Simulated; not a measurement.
# MgSe: a line through a two-coordinate scan

Method: DFT PBEsol, scalar-relativistic, plane waves, PAW.

### 1 The structure to begin with

It takes space group P6_3mc (No. 186, hexagonal). Conventional cell: a = 4.220 Å, b = 4.220 Å, c = 6.783 Å, α = 90.00°, β = 90.00°, γ = 120.00°. Mg (site symmetry 3m) is surrounded by 4 Se at 2.57 to 2.58 Å. Se (site symmetry 3m) has 4 Mg at 2.57 to 2.58 Å as nearest neighbours.

Structure file:

```xyz
4
Lattice="4.2201 0.0000 0.0000 -2.1100 3.6547 0.0000 0.0000 0.0000 6.7830" Properties=species:S:1:pos:R:3 pbc="T T T"
Mg    2.1100    1.2182    3.3753
Mg    0.0000    2.4365    6.7668
Se    2.1100    1.2182    5.9514
Se    0.0000    2.4365    2.5599
```

It goes back to a database entry, which need not be the stable form.

This cell was relaxed beforehand with the same method: volume 26.15 Å³/atom, gap on the mesh 2.52 eV.

### 2 What is varied

Atoms count from 1 in the order of the input.

The energy is mapped over a free internal coordinate and the cell.

The axes are (1) shift of Mg1 along [0 0 1], its symmetry partners moved as symmetry demands (measured in the relaxed cell): 5 values from −0.4 Å; (2) c/a of the conventional cell at fixed volume: 5 values from 1.479 to 1.736.

Nothing else is relaxed (all other coordinates fixed). Energies count from the relaxed crystal. Points are written as (first, second).

### 3 The run at (−0.4 Å, 1.479)

The input, input.yaml:

```yaml
crystal:
  lattice:
    - [4.3390439279, 0.0, 0.0]
    - [-2.1695219639, 3.7577222697, 0.0]
    - [0.0, 0.0, 6.4161442561]
  atoms:
    - { symbol: Mg, position: [0.6666666667, 0.3333333333, 0.4386385054] }
    - { symbol: Mg, position: [0.3333333333, 0.6666666667, 0.9386385054] }
    - { symbol: Se, position: [0.6666666667, 0.3333333333, 0.8773908112] }
    - { symbol: Se, position: [0.3333333333, 0.6666666667, 0.3773908112] }
basis:
  ecutwfc: 520.0
kpoints:
  mp_grid: { grid: [6, 6, 4] }
hamiltonian:
  xc: pbesol
scf:
  occupations: { method: gaussian, width: 0.05 }
output:
  forces: true
  stress: true
  eigenvalues: true
```

Command:

```bash
$ dft run input.yaml --threads 1 --pin off --max-ram 2048MiB --backend cpu --events-out ev --progress --plain --runs-dir out
```

What time and memory should one allow on 1 thread of Arm Neoverse V1, shared host?

About 7.2 s, with a peak of 0.34 GiB.
